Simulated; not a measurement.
# CuP: one candidate of a structure search

Where does this trial cell of CuP go when cell and atoms are let free?

Program: an electronic-structure code. Level of theory: DFT PBE, scalar-relativistic, plane waves, PAW. These are calculated values, not measurements.

## Step 1: Starting point

Symmetry: P4/nmm, No. 129, tetragonal system. The conventional cell has a = 2.883 Å, b = 2.883 Å, c = 8.430 Å, α = 90.00°, β = 90.00°, γ = 90.00°. Cu (site symmetry 4mm) is surrounded by 8 Cu at 2.88 to 2.95 Å and 4 P at 2.96 Å. P (site symmetry 4mm) is surrounded by 8 P at 2.86 to 2.88 Å and 4 Cu at 2.96 Å.

Structure file:

```cif
data_structure
_symmetry_space_group_name_H-M 'P4/nmm:1'
_symmetry_Int_Tables_number 129
_cell_length_a 2.8827
_cell_length_b 2.8827
_cell_length_c 8.4296
_cell_angle_alpha 90.000
_cell_angle_beta 90.000
_cell_angle_gamma 90.000
_cell_volume 70.05
loop_
_atom_site_label
_atom_site_type_symbol
_atom_site_symmetry_multiplicity
_atom_site_Wyckoff_symbol
_atom_site_fract_x
_atom_site_fract_y
_atom_site_fract_z
_atom_site_occupancy
Cu1 Cu 2 c 0.00000 0.50000 0.87354 1
P1 P 2 c 0.00000 0.50000 0.38117 1
```

The cell is invented: species swapped into a database cell of ZrCd (P4/nmm, No. 129), with Cu on the Zr sites and P on the Cd sites. Lengths come from tabulated atomic sizes and are only a guess.

## Step 2: A first look at the guess

Input file input.yaml:

```yaml
crystal:
  lattice:
    - [2.88272126, 0.0, 0.0]
    - [0.0, 2.88272126, 0.0]
    - [0.0, 0.0, 8.42962858]
  atoms:
    - { symbol: Cu, position: [0.0, 0.5, 0.87354416] }
    - { symbol: Cu, position: [0.5, 0.0, 0.12645584] }
    - { symbol: P, position: [0.0, 0.5, 0.38116583] }
    - { symbol: P, position: [0.5, 0.0, 0.61883417] }
basis:
  ecutwfc: 420
kpoints:
  mp_grid: { grid: [6, 6, 2] }
hamiltonian:
  xc: pbe
scf:
  occupations: { method: gaussian, width: 0.1 }
  lower_state_search: "off"
output:
  forces: true
  stress: true
  eigenvalues: true
```

Launch:

```console
> dft run input.yaml --threads 1 --pin off --max-ram 2048MiB --backend cpu --events-out ev --progress --plain --runs-dir out
```

Output, shortened:

```text
[...]
SCF converged after 8 iterations
Free energy (F): -14759.054786 eV
[...]
E sigma→0 (E₀):  -14759.049273 eV
Entropy (-TS):   -0.011026 eV (-2.756 meV/atom)
Fermi energy:    9.200897 eV
[...]
--- Forces (eV/Å), atoms counted from 1 ---
  atom   1  Cu     0.00000000     0.00000000    -0.03157370
  atom   2  Cu     0.00000000     0.00000000     0.03157370
  atom   3  P      0.00000000     0.00000000    -0.61914105
  atom   4  P      0.00000000     0.00000000     0.61914105
[...]
--- Stress (GPa, compression-positive) ---
      -15.516780       0.000000       0.000000
        0.000000     -15.516780       0.000000
        0.000000       0.000000     -18.714763
  P = ⅓ Tr σ = -16.5828 GPa (-165.828 kbar)
--- Band table (eV; the first three rows and the last of 20) ---
[...]
```

Run time: 2.7 s. Hardware: 1 thread of Arm Neoverse V1, shared host; peak memory 0.33 GiB.

Read-out: pressure -16.6 GPa, largest force 0.62 eV/Å, gap on this mesh none (metal). A cheap, loose relaxation comes first.

## Step 3: Coarse relaxation

Edit input.yaml of step 2 so:

```diff
@@ -23 +23,6 @@
   eigenvalues: true
+relax:
+  adjacent_minimum: "off"
+  f_tol: 0.04
+  max_steps: 70
+  cell: { stress_tol: 0.4 }
```

Launch:

```console
> dft run input.yaml --threads 1 --pin off --max-ram 2048MiB --backend cpu --events-out ev --progress --plain --runs-dir out
```

Output:

```text
Warning: RAYON_NUM_THREADS=1 ignored (pool sized by the plan → 1); use --threads N
Engine: dft, aarch64-unknown-linux-gnu
Pseudopotentials: kind: paw
Pseudopotential: Cu, paw, valence charge 19, recommended cutoff 420 eV (normal), Cu.paw
Pseudopotential: P, paw, valence charge 5, recommended cutoff 420 eV (normal), P.paw
Functional definition: PBE
  parameter kappa = 0.804
  parameter beta = 0.06672455060314922
  exchange = pbe_x(kappa = kappa, mu = beta*pi^2/3)
  correlation = pbe_c(beta = beta)
Crystal: 4 atoms, lattice volume = 70.051 Å³
Basis set: ecut = 420 eV, 1369 PW (Γ), exchange–correlation on 40×40×120 points (8 copies of the dense FFT grid, shifted against one another)
Bands: 29, of which v1, the nominal top of the filled ones, is band 24 counted from 1 (23 counted from 0)
Symmetry: 16 space group operations
Space group: P4/nmm (ITA 129), of the structure as read, at distance tolerance 4.1e-5 Å
k-points: 20 of 72
Non-local potential: Cu, projectors of the file, l = 0: 3, l = 1: 2, l = 2: 3, l = 3: 1
Non-local potential: P, projectors of the file, l = 0: 2, l = 1: 2, l = 2: 2
PAW form: soft (Blöchl's): semilocal exchange-correlation on the pseudo side does not see the compensation charge
PAW one-centre angular grid: Cu, 590 points (default); XC on 64 Gauss nodes
PAW one-centre angular grid: P, 110 points (default); XC on 64 Gauss nodes
Initial density: superposition of atomic densities (neutral atoms: chi_scale 0, normalization atom), corrected by the library's trained network
Initial wavefunctions: pseudopotential atomic-orbital guess
Functional: x = pbe(κ = 0.804, μ = 0.2195149727645171), c = pbe(β = 0.06672455060314922)
SCF iter   1: F=—  HF=-14759.062261 eV  |F-HF|=—  |Δ(HF+E_count)|=         —  Δρ=4.17e-3  dr2=6.45e-2  ethr=1.77e-3  ⟨swp⟩=6.2  Hψ=2497  notcnv=0
preconditioner: auto → Kerker (q_TF=auto, 2.562 Å⁻¹)  [metal: Δε(μ)=0.097 eV  Ē_g=6.090 eV  σ=0.100 eV  W_gap=0.50  n_scr=18 (ndim 8)  ℏωp=25.1 eV  f_vac=0.000  D(μ)=2.07/eV (n_scr^D=18)]
SCF iter   2: F=—  HF=-14759.058210 eV  |F-HF|=—  |Δ(HF+E_count)|=   4.05e-3  Δρ=2.41e-3  dr2=3.03e-2  ethr=1.34e-4  ⟨swp⟩=1.6  Hψ=826  notcnv=0  defer=1
SCF iter   3: F=—  HF=-14759.055023 eV  |F-HF|=—  |Δ(HF+E_count)|=   3.19e-3  Δρ=1.18e-3  dr2=1.47e-3  ethr=6.32e-5  ⟨swp⟩=1.8  Hψ=663  notcnv=0  defer=1
SCF iter   4: F=—  HF=-14759.054832 eV  |F-HF|=—  |Δ(HF+E_count)|=   1.91e-4  Δρ=4.49e-4  dr2=1.19e-4  ethr=3.07e-6  ⟨swp⟩=2.1  Hψ=807  notcnv=0  defer=1
SCF iter   5: F=—  HF=-14759.054811 eV  |F-HF|=—  |Δ(HF+E_count)|=   2.12e-5  Δρ=1.18e-4  dr2=2.98e-5  ethr=2.48e-7  ⟨swp⟩=2.0  Hψ=849  notcnv=0  defer=1
SCF iter   6: F=—  HF=-14759.054786 eV  |F-HF|=—  |Δ(HF+E_count)|=   2.51e-5  Δρ=2.62e-5  dr2=8.57e-7  ethr=6.21e-8  ⟨swp⟩=2.8  Hψ=893  notcnv=0  defer=1
SCF iter   7: F=—  HF=-14759.054786 eV  |F-HF|=—  |Δ(HF+E_count)|=   5.49e-8  Δρ=1.93e-5  dr2=3.33e-7  ethr=2.08e-10  ⟨swp⟩=9.8  Hψ=2975  notcnv=0
SCF iter   8: F=-14759.054786 eV  HF=-14759.054786 eV  |F-HF|=6.32e-9  |Δ(HF+E_count)|=   2.07e-8  Δρ=2.35e-6  dr2=5.23e-9  ethr=2.08e-10  ⟨swp⟩=3.0  Hψ=2209  notcnv=0
SCF 1 converged in 8 iterations: F = -14759.054786 eV  dr2 = 5.23e-9
relax step   1: F+E_penalty+E_count = -14759.05478563 eV  Δ(F+E_penalty+E_count) = +0.000e0 eV  max|allowed force component| = 6.191e-1 eV/Å  Δτ_max = 0.0000 Å  P = -16.583 GPa  Ω = 70.051 Å³  (8 SCF iters, dr2 threshold 1.00e-7 eV, accepted)
Crystal: 4 atoms, lattice volume = 61.663 Å³
Basis set: ecut = 420 eV, 1231 PW (Γ), exchange–correlation on 40×40×120 points (8 copies of the dense FFT grid, shifted against one another)
Initial density: handed on by an earlier stage of this run
Initial wavefunctions: those handed on with the density
iter 1 solved again at ethr=9.71e-4 eV; its pass at ethr=3.10e-3 eV (dr2=4.66e-1 eV) is discarded
SCF iter   1: F=—  HF=-14760.004672 eV  |F-HF|=—  |Δ(HF+E_count)|=         —  Δρ=3.29e-2  dr2=4.67e-1  ethr=9.71e-4  ⟨swp⟩=1.2  Hψ=3068  notcnv=0
preconditioner: auto → Kerker (q_TF=auto, 2.617 Å⁻¹)  [metal: Δε(μ)=0.048 eV  Ē_g=6.658 eV  σ=0.100 eV  W_gap=0.25  n_scr=18 (ndim 8)  ℏωp=26.7 eV  f_vac=0.000  D(μ)=2.85/eV (n_scr^D=26)]
SCF iter   2: F=—  HF=-14759.941107 eV  |F-HF|=—  |Δ(HF+E_count)|=   6.36e-2  Δρ=5.92e-3  dr2=2.19e-2  ethr=9.71e-4  ⟨swp⟩=2.2  Hψ=911  notcnv=0
SCF iter   3: F=—  HF=-14759.933013 eV  |F-HF|=—  |Δ(HF+E_count)|=   8.09e-3  Δρ=4.64e-3  dr2=1.26e-2  ethr=4.56e-5  ⟨swp⟩=2.2  Hψ=974  notcnv=0
SCF iter   4: F=—  HF=-14759.930806 eV  |F-HF|=—  |Δ(HF+E_count)|=   2.21e-3  Δρ=9.27e-4  dr2=5.55e-4  ethr=2.64e-5  ⟨swp⟩=2.0  Hψ=715  notcnv=0  defer=1
SCF iter   5: F=—  HF=-14759.931165 eV  |F-HF|=—  |Δ(HF+E_count)|=   3.59e-4  Δρ=3.09e-4  dr2=1.31e-4  ethr=1.16e-6  ⟨swp⟩=2.0  Hψ=823  notcnv=0  defer=1
SCF iter   6: F=—  HF=-14759.931173 eV  |F-HF|=—  |Δ(HF+E_count)|=   7.98e-6  Δρ=3.88e-5  dr2=5.50e-6  ethr=2.72e-7  ⟨swp⟩=1.1  Hψ=572  notcnv=0  defer=1
SCF iter   7: F=-14759.931172 eV  HF=-14759.931172 eV  |F-HF|=2.38e-7  |Δ(HF+E_count)|=   6.71e-7  Δρ=1.93e-5  dr2=3.88e-7  ethr=8.33e-10  ⟨swp⟩=6.8  Hψ=2953  notcnv=0
SCF 2 converged in 7 iterations: F = -14759.931172 eV  dr2 = 3.88e-7
relax step   2: F+E_penalty+E_count = -14759.93117175 eV  Δ(F+E_penalty+E_count) = -8.764e-1 eV  max|allowed force component| = 7.988e-1 eV/Å  Δτ_max = 0.0627 Å  P = -12.257 GPa  Ω = 61.663 Å³  energy of the carried Pulay correction = +2.689e-3 eV  (7 SCF iters, dr2 threshold 4.00e-7 eV, accepted)
Crystal: 4 atoms, lattice volume = 55.149 Å³
Basis set: ecut = 420 eV, 1117 PW (Γ), exchange–correlation on 40×40×120 points (8 copies of the dense FFT grid, shifted against one another)
iter 1 solved again at ethr=1.28e-3 eV; its pass at ethr=3.10e-3 eV (dr2=6.15e-1 eV) is discarded
SCF iter   1: F=—  HF=-14760.565243 eV  |F-HF|=—  |Δ(HF+E_count)|=         —  Δρ=3.78e-2  dr2=6.19e-1  ethr=1.28e-3  ⟨swp⟩=1.1  Hψ=3138  notcnv=0
preconditioner: auto → Resta (q_TF=auto, 2.666 Å⁻¹)  ε∞=15.6  [insulator: Δε(μ)=0.154 eV  Ē_g=7.399 eV  σ=0.100 eV  W_gap=0.59  n_scr=18 (ndim 8)  ℏωp=28.3 eV  f_vac=0.000  D(μ)=2.41/eV (n_scr^D=18)  ε∞_Penn≈15.6]
SCF iter   2: F=—  HF=-14760.491000 eV  |F-HF|=—  |Δ(HF+E_count)|=   7.42e-2  Δρ=6.73e-3  dr2=3.94e-2  ethr=1.28e-3  ⟨swp⟩=2.0  Hψ=895  notcnv=0
preconditioner: auto → Kerker (q_TF=auto, 2.666 Å⁻¹)  [metal: Δε(μ)=0.063 eV  Ē_g=7.496 eV  σ=0.100 eV  W_gap=0.32  n_scr=18 (ndim 8)  ℏωp=28.3 eV  f_vac=0.000  D(μ)=2.26/eV (n_scr^D=18)]
SCF iter   3: F=—  HF=-14760.480497 eV  |F-HF|=—  |Δ(HF+E_count)|=   1.05e-2  Δρ=5.59e-3  dr2=2.35e-2  ethr=8.20e-5  ⟨swp⟩=2.5  Hψ=1022  notcnv=0  defer=1
SCF iter   4: F=—  HF=-14760.477583 eV  |F-HF|=—  |Δ(HF+E_count)|=   2.91e-3  Δρ=9.50e-4  dr2=1.14e-3  ethr=4.90e-5  ⟨swp⟩=2.3  Hψ=741  notcnv=0  defer=1
SCF iter   5: F=—  HF=-14760.477936 eV  |F-HF|=—  |Δ(HF+E_count)|=   3.54e-4  Δρ=2.62e-4  dr2=3.02e-5  ethr=2.37e-6  ⟨swp⟩=2.0  Hψ=815  notcnv=0  defer=1
SCF iter   6: F=—  HF=-14760.477946 eV  |F-HF|=—  |Δ(HF+E_count)|=   9.38e-6  Δρ=8.85e-5  dr2=5.76e-6  ethr=6.30e-8  ⟨swp⟩=2.7  Hψ=962  notcnv=0  defer=1
SCF iter   7: F=-14760.477945 eV  HF=-14760.477946 eV  |F-HF|=2.99e-7  |Δ(HF+E_count)|=   2.12e-7  Δρ=1.44e-5  dr2=3.07e-7  ethr=8.33e-10  ⟨swp⟩=6.7  Hψ=2538  notcnv=0
SCF 3 converged in 7 iterations: F = -14760.477945 eV  dr2 = 3.07e-7
relax step   3: F+E_penalty+E_count = -14760.47794534 eV  Δ(F+E_penalty+E_count) = -5.468e-1 eV  max|allowed force component| = 6.367e-1 eV/Å  Δτ_max = 0.1070 Å  P = -4.324 GPa  Ω = 55.149 Å³  energy of the carried Pulay correction = +5.027e-3 eV  (7 SCF iters, dr2 threshold 4.00e-7 eV, accepted)
[... from here on, the SCF cycles and remarks between the steps are left out ...]
relax step   4: F+E_penalty+E_count = -14760.52438976 eV  Δ(F+E_penalty+E_count) = -4.644e-2 eV  max|allowed force component| = 2.062e-1 eV/Å  Δτ_max = 0.1748 Å  P = +8.437 GPa  Ω = 50.974 Å³  energy of the carried Pulay correction = +6.658e-3 eV  (7 SCF iters, dr2 threshold 4.00e-7 eV, accepted)
relax step   5: F+E_penalty+E_count = -14760.66514398 eV  Δ(F+E_penalty+E_count) = -1.408e-1 eV  max|allowed force component| = 2.461e-1 eV/Å  Δτ_max = 0.0654 Å  P = +0.493 GPa  Ω = 54.732 Å³  energy of the carried Pulay correction = +5.184e-3 eV  (7 SCF iters, dr2 threshold 4.00e-7 eV, accepted)
relax step   6: F+E_penalty+E_count = -14760.76457324 eV  Δ(F+E_penalty+E_count) = -9.943e-2 eV  max|allowed force component| = 1.200e-1 eV/Å  Δτ_max = 0.1338 Å  P = -1.321 GPa  Ω = 57.516 Å³  energy of the carried Pulay correction = +4.149e-3 eV  (8 SCF iters, dr2 threshold 4.00e-7 eV, accepted)
relax step   7: F+E_penalty+E_count = -14760.85383406 eV  Δ(F+E_penalty+E_count) = -8.926e-2 eV  max|allowed force component| = 1.840e-1 eV/Å  Δτ_max = 0.0483 Å  P = -0.925 GPa  Ω = 58.378 Å³  energy of the carried Pulay correction = +3.838e-3 eV  (6 SCF iters, dr2 threshold 4.00e-7 eV, accepted)
relax step   8: F+E_penalty+E_count = -14760.96581958 eV  Δ(F+E_penalty+E_count) = -1.120e-1 eV  max|allowed force component| = 1.227e-1 eV/Å  Δτ_max = 0.0246 Å  P = +0.068 GPa  Ω = 58.352 Å³  energy of the carried Pulay correction = +3.847e-3 eV  (7 SCF iters, dr2 threshold 4.00e-7 eV, accepted)
relax step   9: F+E_penalty+E_count = -14761.00766640 eV  Δ(F+E_penalty+E_count) = -4.185e-2 eV  max|allowed force component| = 3.639e-2 eV/Å  Δτ_max = 0.0234 Å  P = +1.536 GPa  Ω = 58.258 Å³  energy of the carried Pulay correction = +3.881e-3 eV  (6 SCF iters, dr2 threshold 4.00e-7 eV, accepted)
relax step  10: F+E_penalty+E_count = -14761.01529402 eV  Δ(F+E_penalty+E_count) = -7.628e-3 eV  max|allowed force component| = 9.184e-3 eV/Å  Δτ_max = 0.0278 Å  P = +0.529 GPa  Ω = 59.081 Å³  energy of the carried Pulay correction = +3.587e-3 eV  (7 SCF iters, dr2 threshold 4.00e-7 eV, accepted)
relax step  11: F+E_penalty+E_count = -14761.01833866 eV  Δ(F+E_penalty+E_count) = -3.045e-3 eV  max|allowed force component| = 1.495e-2 eV/Å  Δτ_max = 0.0331 Å  P = +0.241 GPa  Ω = 59.952 Å³  energy of the carried Pulay correction = +3.280e-3 eV  (7 SCF iters, dr2 threshold 4.00e-7 eV, accepted)
relax step  12: F+E_penalty+E_count = -14761.01985621 eV  Δ(F+E_penalty+E_count) = -1.518e-3 eV  max|allowed force component| = 6.612e-3 eV/Å  Δτ_max = 0.0415 Å  P = +0.283 GPa  Ω = 60.778 Å³  energy of the carried Pulay correction = +2.993e-3 eV  (9 SCF iters, accepted)
relax step  13: F+E_penalty+E_count = -14761.01930597 eV  Δ(F+E_penalty+E_count) = +5.502e-4 eV  max|allowed force component| = 8.203e-3 eV/Å  Δτ_max = 0.0495 Å  P = -0.348 GPa  Ω = 62.174 Å³  energy of the carried Pulay correction = +2.515e-3 eV  (9 SCF iters, rejected (line search))
relax step  14: F+E_penalty+E_count = -14761.02022048 eV  Δ(F+E_penalty+E_count) = -3.643e-4 eV  max|allowed force component| = 5.896e-3 eV/Å  Δτ_max = 0.0211 Å  P = -0.013 GPa  Ω = 61.386 Å³  energy of the carried Pulay correction = +2.783e-3 eV  (8 SCF iters, accepted)
relax step  15: F+E_penalty+E_count = -14761.02159125 eV  Δ(F+E_penalty+E_count) = -1.371e-3 eV  max|allowed force component| = 6.408e-3 eV/Å  Δτ_max = 0.0000 Å  P = +0.146 GPa  Ω = 61.386 Å³  stress off target by 4.33e-1 GPa  SCF on the basis re-selected at this cell (its energy is not comparable with the rows above)  (8 SCF iters)
relax step  16: F+E_penalty+E_count = -14761.02288103 eV  Δ(F+E_penalty+E_count) = -1.290e-3 eV  max|allowed force component| = 5.837e-2 eV/Å  Δτ_max = 0.0328 Å  P = +0.272 GPa  Ω = 62.158 Å³  energy of the carried Pulay correction = -2.884e-4 eV  (7 SCF iters, dr2 threshold 4.00e-7 eV, accepted)
relax step  17: F+E_penalty+E_count = -14761.02383955 eV  Δ(F+E_penalty+E_count) = -9.585e-4 eV  max|allowed force component| = 1.826e-2 eV/Å  Δτ_max = 0.0349 Å  P = -0.016 GPa  Ω = 63.147 Å³  energy of the carried Pulay correction = -6.606e-4 eV  (7 SCF iters, dr2 threshold 2.13e-7 eV, accepted)
Basis set: ecut = 420 eV, 1237 PW (Γ), exchange–correlation on 36×36×144 points (8 copies of the dense FFT grid, shifted against one another)
iter 1 solved again at ethr=2.87e-7 eV; its pass at ethr=3.10e-3 eV (dr2=1.38e-4 eV) is discarded
SCF iter   1: F=—  HF=-14761.022097 eV  |F-HF|=—  |Δ(HF+E_count)|=         —  Δρ=4.61e-4  dr2=3.73e-6  ethr=2.87e-7  ⟨swp⟩=3.5  Hψ=4189  notcnv=0
preconditioner: auto → LDOS  [insulator: Δε(μ)=0.258 eV  Ē_g=7.825 eV  σ=0.100 eV  W_gap=0.50  n_scr=20 (ndim 8)  ℏωp=26.4 eV  f_vac=0.120  D(μ)=0.63/eV (n_scr^D=4)  ε∞_Penn≈12.4  β→1.0]
SCF iter   2: F=—  HF=-14761.024581 eV  |F-HF|=—  |Δ(HF+E_count)|=   2.48e-3  Δρ=8.59e-5  dr2=3.73e-6  ethr=7.77e-9  ⟨swp⟩=3.5  Hψ=1282  notcnv=0
SCF iter   3: F=—  HF=-14761.024582 eV  |F-HF|=—  |Δ(HF+E_count)|=   1.14e-6  Δρ=1.51e-4  dr2=8.25e-6  ethr=7.77e-9  ⟨swp⟩=2.1  Hψ=1062  notcnv=0  recentre
SCF iter   4: F=—  HF=-14761.024580 eV  |F-HF|=—  |Δ(HF+E_count)|=   2.30e-6  Δρ=2.65e-5  dr2=2.72e-7  ethr=7.77e-9  ⟨swp⟩=2.0  Hψ=990  notcnv=0
SCF iter   5: F=—  HF=-14761.024580 eV  |F-HF|=—  |Δ(HF+E_count)|=   3.11e-7  Δρ=3.49e-6  dr2=3.97e-8  ethr=5.66e-10  ⟨swp⟩=2.0  Hψ=845  notcnv=0
SCF iter   6: F=-14761.024581 eV  HF=-14761.024581 eV  |F-HF|=1.82e-9  |Δ(HF+E_count)|=   4.61e-8  Δρ=1.63e-6  dr2=1.91e-9  ethr=5.33e-12  ⟨swp⟩=4.2  Hψ=2610  notcnv=0
SCF 18 converged in 6 iterations: F = -14761.024581 eV  dr2 = 1.91e-9
relax step  18: F+E_penalty+E_count = -14761.02458054 eV  Δ(F+E_penalty+E_count) = -7.410e-4 eV  max|allowed force component| = 1.838e-2 eV/Å  Δτ_max = 0.0000 Å  P = -0.017 GPa  Ω = 63.147 Å³  stress off target by 8.86e-2 GPa  SCF on the basis re-selected at this cell (its energy is not comparable with the rows above)  (6 SCF iters)
basis re-selected at this cell: Δ(F+E_penalty+E_count) = -7.410e-4 eV, ΔP = -0.001 GPa vs the last step (what re-selecting the basis moved, of the pressure what is left beyond the Pulay correction that the steps carried, after the strain that the cell walked since its last selection, with what the two solves' SCF thresholds leave and, on support functions, any second-order correction that the steps lacked; it is no measure of the basis error at this ecutwfc). The dense FFT grid was sized anew with the basis: this SCF ran on 18×18×72 points, the steps before it on 18×18×64, so part of this shift can come from that change (see relax.cell in the input reference). This SCF's stress stands 8.86e-2 GPa from its target on what of the cell is left free (relax.cell.stress_tol is 4.00e-1 GPa) and its largest allowed force component is 1.84e-2 eV/Å (relax.f_tol is 4.00e-2 eV/Å): within both
SCF converged after 6 iterations
Free energy (F): -14761.024581 eV
Harris-Foulkes:  -14761.024581 eV  (|F-HF|=1.82e-9)
Internal energy: -14761.021410 eV  (E = F + TS)
E sigma→0 (E₀):  -14761.022995 eV
Entropy (-TS):   -0.003171 eV (-0.793 meV/atom)
Fermi energy:    11.026677 eV
--- Per-component energies (eV) ---
  E_band       = -921.033977
  E_kinetic    = 737.112393
  E_local      = -19168.912683  (includes V_loc(G=0)·N_el)
  E_nonlocal   = 850.719070
  E_hartree    = 8967.211446
  E_xc         = -300.740539
  E_vxc        = -351.037851  (∫ρ·V_xc dr)
  E_paw        = -4466.852461  (= ΣΔE_a)
  E_vpaw       = -923.339824  (= ΣTr[D̂ρ^β])
  E_aug_tail   = 0.000580  (compensation charges beyond the density's cutoff)
  E_ewald      = -1379.559216
  E_smearing   = -0.003171  (= −TS)
  E_closure    = 0.000000  (closes the sum)
  Σ components = -14761.024581   (vs F -14761.024581, Δ=0.00e0)
--- Forces (eV/Å), atoms counted from 1 ---
  atom   1  Cu     0.00000000     0.00000000     0.01837931
  atom   2  Cu     0.00000000     0.00000000    -0.01837931
  atom   3  P      0.00000000     0.00000000     0.00631838
  atom   4  P      0.00000000     0.00000000    -0.00631838
  max |Σ_I F_I| component: 0.00e0 eV/Å
--- Stress (GPa, compression-positive) ---
       -0.069086       0.000000       0.000000
        0.000000      -0.069086       0.000000
        0.000000       0.000000       0.088638
  P = ⅓ Tr σ = -0.0165 GPa (-0.165 kbar)
--- Band table (eV; the first three rows and the last of 20) ---
  k-point 0: bands = ["-102.2698", "-102.2645", "-59.6651", "-59.6298", "-59.6177", "-59.6177", "-59.6059", "-59.6059", "-3.6764", "-3.5250", "2.6002", "4.5124", "6.2725", "6.7767", "7.1147", "7.1200", "7.6288", "7.6288", "7.7414", "8.2077", "8.2077", "8.3055", "8.4846", "15.4324", "15.4994", "15.7134", "15.7134", "15.8496", "15.8496"]
  k-point 1: bands = ["-102.2698", "-102.2645", "-59.6651", "-59.6298", "-59.6177", "-59.6177", "-59.6059", "-59.6059", "-3.6233", "-3.5821", "2.7421", "4.2109", "6.2725", "6.7767", "6.7802", "7.5596", "7.6288", "7.6288", "8.0415", "8.2076", "8.2076", "8.3055", "8.4846", "13.4587", "15.7425", "15.7425", "15.8189", "15.8189", "18.2648"]
  k-point 2: bands = ["-102.2682", "-102.2637", "-59.6625", "-59.6379", "-59.6241", "-59.6198", "-59.6158", "-59.6055", "-3.1003", "-2.9589", "3.2251", "5.0077", "6.4048", "6.6827", "7.0548", "7.1299", "7.5134", "7.6873", "7.7010", "8.0206", "8.3163", "8.3517", "9.0254", "11.6564", "11.8150", "15.7024", "16.1621", "16.1672", "16.2609"]
  k-point 19: bands = ["-102.2580", "-102.2580", "-59.6721", "-59.6721", "-59.6542", "-59.6542", "-59.6374", "-59.6374", "4.1306", "4.1306", "5.4875", "5.4875", "5.6931", "5.6931", "6.8659", "6.8659", "7.6818", "7.6818", "7.9532", "7.9532", "8.8422", "8.8422", "8.9066", "8.9066", "12.8278", "12.8278", "12.9950", "12.9950", "13.9356"]
--- Relaxed structure (16 steps of the walk, 15 accepted, 2 SCFs on fresh bases) ---
  F+E_penalty+E_count = -14761.02458054 eV   max|allowed force component| = 1.838e-2 eV/Å   (the final SCF, on the basis selected at the relaxed cell)
  cell:  # Å, volume = 63.1468 Å³
    - [2.5554749768617704, 4.797998367119398e-34, 0.0]
    - [4.797998367119398e-34, 2.5554749768617704, 0.0]
    - [0.0, 0.0, 9.669586334713149]
  atoms:
    - { symbol: Cu, position: [2.3202253193840928e-35, 0.5, 0.8995201306070565] }
    - { symbol: Cu, position: [0.5, 2.2998366961909165e-36, 0.10047986939294366] }
    - { symbol: P, position: [-4.985426143196824e-35, 0.5, 0.28821244231026344] }
    - { symbol: P, position: [0.5, 2.283525797636367e-36, 0.7117875576897361] }
```

Wall time 53 s (1 thread of Arm Neoverse V1, shared host); peak memory 0.34 GiB.

Step by step:

```csv
step,E - E(step 1) (eV/cell),largest force component (eV/Å),pressure (GPa),volume (Å³)
1,0.0000,0.6191,-16.58,70.05
2,-0.8764,0.7988,-12.26,61.66
3,-1.4232,0.6367,-4.32,55.15
4,-1.4696,0.2062,8.44,50.97
5,-1.6104,0.2461,0.49,54.73
6,-1.7098,0.1200,-1.32,57.52
7,-1.7990,0.1840,-0.92,58.38
8,-1.9110,0.1227,0.07,58.35
9,-1.9529,0.0364,1.54,58.26
10,-1.9605,0.0092,0.53,59.08
11,-1.9636,0.0149,0.24,59.95
12,-1.9651,0.0066,0.28,60.78
13,-1.9645,0.0082,-0.35,62.17
14,-1.9654,0.0059,-0.01,61.39
15,-1.9668,0.0064,0.15,61.39
16,-1.9681,0.0584,0.27,62.16
17,-1.9691,0.0183,-0.02,63.15
18,-1.9698,0.0184,-0.02,63.15
```

Step 1 is the start. Steps 15, 18 each repeat the geometry before them on a plane-wave basis chosen anew, so the energy can jump there without any move. Step 13 was tried and not accepted.

|  | before | after | change |
| --- | --- | --- | --- |
| a (Å) | 2.883 | 2.555 | -11.4 % |
| b (Å) | 2.883 | 2.555 | -11.4 % |
| c (Å) | 8.430 | 9.670 | +14.7 % |
| volume (Å³/atom) | 17.51 | 15.79 | -9.9 % |
| shortest distance (Å) | 2.858 | 2.555 | -10.6 % |
| space group (0.01 Å) | P4/nmm | P4/nmm | same |

The run keeps the 16 symmetry operations of the start, so it could not have lowered the symmetry.

(Continued in part 2 of 2.)
